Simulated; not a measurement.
# AlSiN: from a guess to a relaxed structure, part 4 of 4

Aim: relax a trial structure of AlSiN and see where it ends.

DFT PBE, scalar-relativistic, plane waves, PAW.

## (7) Changed: basis.precision f64, eigensolver.kind davidson, accuracy medium, ecutwfc left out

Contents of input.yaml:

```yaml
crystal:
  lattice:
    - [2.6885900836, 0.0, 0.0]
    - [0.0, 2.6885900836, 0.0]
    - [0.0, 0.0, 5.4080053027]
  atoms:
    - { symbol: Al, position: [0.0, 0.0, 0.0] }
    - { symbol: Si, position: [0.5, 0.5, 0.5] }
    - { symbol: "N", position: [0.5, 0.5, 0.0] }
basis:
  precision: f64
kpoints:
  mp_grid: { grid: [18, 18, 10] }
hamiltonian:
  xc: pbe
scf:
  occupations: { method: gaussian, width: 0.1 }
  eigensolver: { kind: davidson }
output:
  forces: true
  eigenvalues: true
  stress: true
accuracy: medium
```

The run is started by

```bash
$ dft run input.yaml --threads 1 --pin off --max-ram 2560MiB --backend cpu --events-out ev --progress --plain --runs-dir out
```

The program printed, cut to the lines that bear on the results:

```text
Warning: RAYON_NUM_THREADS=1 ignored (pool sized by the plan → 1); use --threads N
[...]
Pseudopotentials: kind: paw
Pseudopotential: Al, paw, valence charge 3, recommended cutoff 420 eV (normal), Al.paw
Pseudopotential: Si, paw, valence charge 4, recommended cutoff 420 eV (normal), Si.paw
Pseudopotential: N, paw, valence charge 5, recommended cutoff 420 eV (normal), N.paw
Functional definition: PBE
[...]
Crystal: 3 atoms, lattice volume = 39.092 Å³
[...]
  atom   2  Si    -0.00000000     0.00000000     0.00000000
  atom   3  N      0.00000000    -0.00000000     0.00000000
[...]
--- Stress (GPa, compression-positive) ---
        0.003773       0.000000       0.000000
        0.000000       0.003773       0.000000
        0.000000       0.000000       0.036563
  P = ⅓ Tr σ = 0.0147 GPa (0.147 kbar)
--- Band table (eV; the first three rows and the last of 330) ---
  k-point 0: bands = ["-8.8570", "-1.4709", "1.3661", "6.0744", "6.0744", "10.1624", "11.8163", "15.1522", "16.1967", "16.1967"]
[...]
```

Run time: 23 s. Hardware: 1 thread of Intel Xeon at 2.50GHz (Skylake/Cascade Lake), shared host; peak memory 0.38 GiB.

| run | ending | energy change | pressure (GPa) | gap (eV) | force (eV/Å) | cycles | time |
| --- | --- | --- | --- | --- | --- | --- | --- |
| step 6 | converged | 0 | 0.0 | 0.00 | 0.00 | - | 1.8 min |
| variant | converged | 0.0 meV/atom | 0.0 | 0.00 | 0.00 | 6 | 23 s |

The changed input (arithmetic precision, solver and accuracy level) leaves the energy the same to the digits printed.

## (8) Summary of results

The summary covers parts 1 to 4. Changes of volume or cell count from the first structure of part 1.

| quantity | value |
| --- | --- |
| symmetry at the end (tolerance 0.05 Å) | space group P4/mmm (No. 123) |
| conventional cell | a = 2.689 Å, b = 2.689 Å, c = 5.408 Å, α = 90.00°, β = 90.00°, γ = 90.00° |
| volume | 13.03 Å³/atom |
| energy over the elements (uncorrected; H, N, O, F and Cl as molecules) | -0.13 eV/atom |
| gap on the mesh | none (metal) |

In words: The space group P4/mmm (No. 123) is kept, and the volume per atom shrinks by 2.9 % from the first guess. A negative formation energy is needed for stability but isn't enough; other structures and compounds were not set against it here. No finished test with a distortion of lower symmetry is shown, so the end may be a saddle point. A spin-polarised run here lost its starting moments, which speaks against magnetism, though one start doesn't rule it out. Other magnetic orders were not searched.
